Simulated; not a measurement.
**CH₆InNO: single points with varied inputs**

Aim: run CH₆InNO under a spread of inputs, and see what each costs and gives.

Method: the settings change from run to run; program: unnamed code, Gaussian basis.

## 1. The geometry

The structure was relaxed beforehand with PBE0-D4 in a triple-zeta def2 set. In takes a core potential in def2 sets; no spin-orbit term is included.

SMILES `N[CH](O)[InH2]`, 10 atoms, charge 0, spin multiplicity 1.

Atoms are counted from 1 here; the program's logs count them from 0.

Bond lengths: N1–C2 1.430 Å, N1–H5 1.012 Å, N1–H6 1.015 Å, C2–O3 1.432 Å, C2–In4 2.184 Å, C2–H7 1.095 Å, O3–H8 0.964 Å, In4–H9 1.731 Å, In4–H10 1.726 Å. Angles: C2–N1–H5 112.1°, C2–N1–H6 113.5°, H5–N1–H6 108.5°, N1–C2–O3 115.7°, N1–C2–In4 109.9°, N1–C2–H7 107.4°, O3–C2–In4 103.9°, O3–C2–H7 109.5°, In4–C2–H7 110.3°, C2–O3–H8 109.4°, C2–In4–H9 116.7°, C2–In4–H10 122.2°, H9–In4–H10 121.2°.

## 2. B97M-V/def2-TZVPD

Set apart from the defaults: charge -1, multiplicity 2, density fitting with def2-universal-jkfit, the search for lower states set to light.

The input, in.yaml:

```yaml
crystal:
  periodic: [false, false, false]
  atoms:
    - {symbol: N, position_ang: [-1.029386, 0.874163, -0.480797]}
    - {symbol: C, position_ang: [0.283025, 0.403927, -0.164493]}
    - {symbol: O, position_ang: [0.961814, -0.297415, -1.212228]}
    - {symbol: In, position_ang: [0.180201, -1.052538, 1.459329]}
    - {symbol: H, position_ang: [-1.634407, 0.129023, -0.800598]}
    - {symbol: H, position_ang: [-1.037606, 1.615854, -1.174170]}
    - {symbol: H, position_ang: [0.877813, 1.271630, 0.140092]}
    - {symbol: H, position_ang: [1.192305, 0.322192, -1.914484]}
    - {symbol: H, position_ang: [-1.026149, -2.286071, 1.321290]}
    - {symbol: H, position_ang: [1.232390, -0.980767, 2.826047]}
basis:
  gaussian: {orbitals: def2-TZVPD, fitting: {mean_field: def2-universal-jkfit}}
total_charge: -1
magnetization: {spin_polarized: true, initial_magnetization: 1}
hamiltonian: {xc: {name: B97M-V}}
scf: {lower_state_search: light}
```

Run with:

```console
$ dft run in.yaml --threads 4 --pin off --events-out ev --progress --plain --max-ram 10444MiB
```

The log of the run, shortened:

```text
Functional definition: B97M-V
  name "B97M-V"
  cite "Mardirossian & Head-Gordon, J. Chem. Phys. 142, 074111 (2015) doi:10.1063/1.4907719"
  cite "Becke, J. Chem. Phys. 107, 8554 (1997) doi:10.1063/1.475007"
  cite "Vydrov & Van Voorhis, J. Chem. Phys. 133, 244103 (2010) doi:10.1063/1.3521275"
  # Of w^i u^j: cxij and so on, Table III.
[...]
  gx(w, u) = cx00 + cx01*u + cx02*u^2 + (cx10 + cx11*u)*w
  gss(w, u) = css00 + css02*u^2 + css10*w + (css32*w^3 + css42*w^4)*u^2
  gos(w, u) = cos00 + cos01*u + cos03*u^3 + cos10*w + cos32*w^3*u^2
[...]
      + integral(e_c_pw_mod_opposite_spin*gos(b97_w_opposite, b97_u_opposite)) + vv10(b, c)
555 factors; integrals over basis functions are off by at most 8.8e-1 eV
[...]
mean field -9845.60463624 eV, -361.8192967913 hartree, gradient 5.4e-6 eV, S^2 0.751561; 4 other end points of the search recorded, 0 dependent functions left out
reference -9845.60474428 eV, -361.8193007619 hartree; 25, 24 occupied and 199, 200 virtual orbitals, 555 factors
Total energy: -9845.60474428 eV, -361.8193007619 hartree
```

Wall time 22 s (4 threads of AMD EPYC 7R13, shared host); peak memory 0.7 GiB.

⟨S²⟩ 0.752.

## 3. CCSD(T)/STO-3G

Set apart from the defaults: correlated electrons set to all.

in.yaml: that of step 2 with these lines changed.

```diff
@@ -14,6 +14,4 @@
 basis:
-  gaussian: {orbitals: def2-TZVPD, fitting: {mean_field: def2-universal-jkfit}}
-total_charge: -1
-magnetization: {spin_polarized: true, initial_magnetization: 1}
-hamiltonian: {xc: {name: B97M-V}}
-scf: {lower_state_search: light}
+  gaussian: {orbitals: STO-3G}
+hamiltonian: {xc: {name: HF}}
+correlation: {method: ccsd_t, electrons: all}
```

Same command.

The log of the run, shortened:

```text
Functional definition: HF
  name "HF"
  cite "Fock, Z. Phys. 61, 126 (1930) doi:10.1007/BF01340294"
  parent pbe
[...]
663 factors; integrals over basis functions are off by at most 7.2e-5 eV
[...]
mean field -159222.23114464 eV, -5851.3090698609 hartree, gradient 1.7e-6 eV, S^2 0.000000; 0 other end points of the search recorded, 0 dependent functions left out
reference -159222.23114464 eV, -5851.3090698609 hartree; 38, 38 occupied and 10, 10 virtual orbitals, 663 factors
second order -4.33837760 eV of doubles, -0.00000000 eV of singles
cycle   1  -5.24404675 eV  change   -9.1e-1 eV  update   7.7e-2
[...]
cycle   8  -5.71806321 eV  change    3.1e-5 eV  update   5.7e-5
perturbative correction -0.06950712 eV, -0.0025543395 hartree
Total energy: -159228.01871497 eV, -5851.5217591476 hartree
```

It took 1.4 s on 4 threads of AMD EPYC 7R13, shared host; peak memory 0.41 GiB.

T1 0.005.

## 4. BHLYP/def2-mTZVP

This run has multiplicity 3, restricted open-shell orbitals, coordinates scaled by 1.25, relativity set to scalar.

The input, in.yaml:

```yaml
crystal:
  periodic: [false, false, false]
  atoms:
    - {symbol: N, position_ang: [-1.286732, 1.092704, -0.600997]}
    - {symbol: C, position_ang: [0.353782, 0.504909, -0.205616]}
    - {symbol: O, position_ang: [1.202268, -0.371769, -1.515284]}
    - {symbol: In, position_ang: [0.225251, -1.315672, 1.824162]}
    - {symbol: H, position_ang: [-2.043009, 0.161279, -1.000747]}
    - {symbol: H, position_ang: [-1.297007, 2.019818, -1.467712]}
    - {symbol: H, position_ang: [1.097266, 1.589538, 0.175116]}
    - {symbol: H, position_ang: [1.490381, 0.402740, -2.393105]}
    - {symbol: H, position_ang: [-1.282687, -2.857588, 1.651613]}
    - {symbol: H, position_ang: [1.540487, -1.225958, 3.532559]}
basis:
  gaussian: {orbitals: def2-mTZVP}
magnetization: {spin_polarized: false, initial_magnetization: 2}
hamiltonian: {xc: {name: BHLYP}, pseudopotentials: {relativity: scalar}}
output: {forces: true}
```

Launched as before.

The log of the run, shortened:

```text
Functional definition: BHLYP
  name "BHLYP"
  cite "Becke, J. Chem. Phys. 98, 1372 (1993) doi:10.1063/1.464304"
  cite "Becke, Phys. Rev. A 38, 3098 (1988) doi:10.1103/PhysRevA.38.3098"
  cite "Lee, Yang & Parr, Phys. Rev. B 37, 785 (1988) doi:10.1103/PhysRevB.37.785"
[...]
1193 factors; integrals over basis functions are off by at most 1.1e-3 eV
[...]
mean field -9832.21193428 eV, -361.3271240722 hartree, gradient 5.0e-7 eV, S^2 2.000000; 4 other end points of the search recorded, 0 dependent functions left out
[...]
reference -9832.21216203 eV, -361.3271324417 hartree; 25, 23 occupied and 91, 93 virtual orbitals, 1193 factors
Total energy: -9832.21216203 eV, -361.3271324417 hartree
Relativity: scalar
Atom 0 at    -1.286732     1.092704    -0.600997 Å, force     0.664717    -1.482945    -2.675163 eV/Å
Atom 1 at     0.353782     0.504909    -0.205616 Å, force     0.015590     4.568926    -5.983811 eV/Å
Atom 2 at     1.202268    -0.371769    -1.515284 Å, force    -0.800624     5.479450    -0.567224 eV/Å
Atom 3 at     0.225251    -1.315672     1.824162 Å, force    -0.260440    -1.625936     1.714561 eV/Å
Atom 4 at    -2.043009     0.161279    -1.000747 Å, force     3.785497     3.909482     1.297428 eV/Å
Atom 5 at    -1.297007     2.019818    -1.467712 Å, force     0.517458    -4.344397     3.361911 eV/Å
Atom 6 at     1.097266     1.589538     0.175116 Å, force    -2.500074    -3.868600    -1.041044 eV/Å
Atom 7 at     1.490381     0.402740    -2.393105 Å, force    -1.658773    -3.499368     4.701865 eV/Å
Atom 8 at    -1.282687    -2.857588     1.651613 Å, force     0.845833     0.901633     0.026128 eV/Å
Atom 9 at     1.540487    -1.225958     3.532559 Å, force    -0.609184    -0.038248    -0.834650 eV/Å
Dipole moment:    -0.033413     0.836584    -0.746875 e Å
```

Wall time 12 s (4 threads of AMD EPYC 7R13, shared host); peak memory 0.41 GiB.

Largest force 7.529 eV/Å, dipole 5.39 D.

## 5. wPBEh/def2-TZVP

The input, in.yaml:

```yaml
crystal:
  periodic: [false, false, false]
  atoms:
    - {symbol: N, position_ang: [-1.029386, 0.874163, -0.480797]}
    - {symbol: C, position_ang: [0.283025, 0.403927, -0.164493]}
    - {symbol: O, position_ang: [0.961814, -0.297415, -1.212228]}
    - {symbol: In, position_ang: [0.180201, -1.052538, 1.459329]}
    - {symbol: H, position_ang: [-1.634407, 0.129023, -0.800598]}
    - {symbol: H, position_ang: [-1.037606, 1.615854, -1.174170]}
    - {symbol: H, position_ang: [0.877813, 1.271630, 0.140092]}
    - {symbol: H, position_ang: [1.192305, 0.322192, -1.914484]}
    - {symbol: H, position_ang: [-1.026149, -2.286071, 1.321290]}
    - {symbol: H, position_ang: [1.232390, -0.980767, 2.826047]}
basis:
  gaussian: {orbitals: def2-TZVP}
hamiltonian: {xc: {name: wPBEh}}
output: {forces: true}
```

The command is unchanged.

The log of the run, shortened:

```text
Functional definition: wPBEh
  name "wPBEh"
  cite "Heyd, Scuseria & Ernzerhof, J. Chem. Phys. 118, 8207 (2003) doi:10.1063/1.1564060"
  cite "Krukau, Vydrov, Izmaylov & Scuseria, J. Chem. Phys. 125, 224106 (2006) doi:10.1063/1.2404663"
  cite "Heyd & Scuseria, J. Chem. Phys. 120, 7274 (2004) doi:10.1063/1.1668634"
  cite "Ernzerhof & Perdew, J. Chem. Phys. 109, 3313 (1998) doi:10.1063/1.476928"
  cite "Perdew, Burke & Ernzerhof, Phys. Rev. Lett. 77, 3865 (1996) doi:10.1103/PhysRevLett.77.3865"
  parent pbe
[...]
1231 factors; their error is unknown
91 factors; integrals over basis functions are off by at most 4.0e-7 eV
[...]
mean field -9841.44153607 eV, -361.6663056818 hartree, gradient 3.0e-5 eV, S^2 0.000000; 0 other end points of the search recorded, 0 dependent functions left out
[...]
Atom 0 at    -1.029386     0.874163    -0.480797 Å, force    -0.001922    -0.006012    -0.020931 eV/Å
Atom 1 at     0.283025     0.403927    -0.164493 Å, force    -0.005864     0.047683    -0.005225 eV/Å
Atom 2 at     0.961814    -0.297415    -1.212228 Å, force     0.009012     0.002101    -0.021511 eV/Å
Atom 3 at     0.180201    -1.052538     1.459329 Å, force     0.004200    -0.016406     0.021058 eV/Å
Atom 4 at    -1.634407     0.129023    -0.800598 Å, force     0.001300     0.009476     0.005666 eV/Å
Atom 5 at    -1.037606     1.615854    -1.174170 Å, force    -0.004196    -0.000239     0.007745 eV/Å
Atom 6 at     0.877813     1.271630     0.140092 Å, force    -0.005387    -0.010795    -0.002931 eV/Å
Atom 7 at     1.192305     0.322192    -1.914484 Å, force     0.006755    -0.007539    -0.005178 eV/Å
Atom 8 at    -1.026149    -2.286071     1.321290 Å, force    -0.015084    -0.017067     0.001953 eV/Å
Atom 9 at     1.232390    -0.980767     2.826047 Å, force     0.011186    -0.001201     0.019354 eV/Å
Dipole moment:    -0.002541     0.341547    -0.313878 e Å
```

Run time: 3.7 s. Hardware: 4 threads of AMD EPYC 7R13, shared host; peak memory 0.46 GiB.

Largest force 0.048 eV/Å, dipole 2.23 D.

## 6. wB97X/def2-mTZVP

This run has atoms shaken by 0.03 Å, high accuracy, the search for lower states set to full.

The input, in.yaml:

```yaml
crystal:
  periodic: [false, false, false]
  atoms:
    - {symbol: N, position_ang: [-1.058713, 0.821483, -0.509212]}
    - {symbol: C, position_ang: [0.340702, 0.438288, -0.149434]}
    - {symbol: O, position_ang: [1.002739, -0.245312, -1.254907]}
    - {symbol: In, position_ang: [0.235609, -1.088977, 1.440271]}
    - {symbol: H, position_ang: [-1.601811, 0.084737, -0.772679]}
    - {symbol: H, position_ang: [-0.967848, 1.589825, -1.160598]}
    - {symbol: H, position_ang: [0.879430, 1.327127, 0.194845]}
    - {symbol: H, position_ang: [1.212890, 0.329075, -1.960712]}
    - {symbol: H, position_ang: [-1.065567, -2.281445, 1.280916]}
    - {symbol: H, position_ang: [1.203449, -1.033679, 2.861924]}
basis:
  gaussian: {orbitals: def2-mTZVP}
hamiltonian: {xc: {name: wB97X}}
accuracy: high
scf: {lower_state_search: full}
output: {forces: true}
```

The command is unchanged.

The log of the run, shortened:

```text
Functional definition: wB97X
  name "wB97X"
  cite "Chai & Head-Gordon, J. Chem. Phys. 128, 084106 (2008) doi:10.1063/1.2834918"
  cite "Becke, J. Chem. Phys. 107, 8554 (1997) doi:10.1063/1.475007"
[...]
  # The coefficients of nought are those of the uniform gas.
[...]
      + exact_x_lr(omega)
[...]
      + integral(e_c_pw_opposite_spin*poly(b97_u_opposite, 1, cos1, cos2, cos3, cos4))
2513 factors; integrals over basis functions are off by at most 3.9e-9 eV
490 factors; integrals over basis functions are off by at most 1.6e-9 eV
[...]
mean field -9845.35855134 eV, -361.8102533382 hartree, gradient 2.2e-8 eV, S^2 0.000000; 0 other end points of the search recorded, 0 dependent functions left out
[...]
reference -9845.35854631 eV, -361.8102531532 hartree; 24, 24 occupied and 92, 92 virtual orbitals, 2513 factors
Total energy: -9845.35854631 eV, -361.8102531532 hartree
Atom 0 at    -1.058713     0.821483    -0.509212 Å, force     4.090157     2.891772     2.192372 eV/Å
Atom 1 at     0.340702     0.438288    -0.149434 Å, force    -1.601287    -1.032719    -0.662396 eV/Å
Atom 2 at     1.002739    -0.245312    -1.254907 Å, force    -0.248336    -0.940509     2.010174 eV/Å
Atom 3 at     0.235609    -1.088977     1.440271 Å, force    -0.495454     0.057690    -0.194890 eV/Å
Atom 4 at    -1.601811     0.084737    -0.772679 Å, force    -1.649150    -2.301270    -1.355192 eV/Å
Atom 5 at    -0.967848     1.589825    -1.160598 Å, force    -0.823033    -0.219626    -0.396425 eV/Å
Atom 6 at     0.879430     1.327127     0.194845 Å, force    -0.052877    -0.010675    -0.412204 eV/Å
Atom 7 at     1.212890     0.329075    -1.960712 Å, force     0.289537     1.346411    -1.204497 eV/Å
Atom 8 at    -1.065567    -2.281445     1.280916 Å, force     0.374317     0.250976    -0.015914 eV/Å
Atom 9 at     1.203449    -1.033679     2.861924 Å, force     0.116126    -0.042050     0.038974 eV/Å
Dipole moment:     0.096955     0.301401    -0.279464 e Å
```

It took 17 s on 4 threads of AMD EPYC 7R13, shared host; peak memory 0.81 GiB.

Largest force 5.468 eV/Å, dipole 2.03 D.

(Part 1 of 2 ends here.)
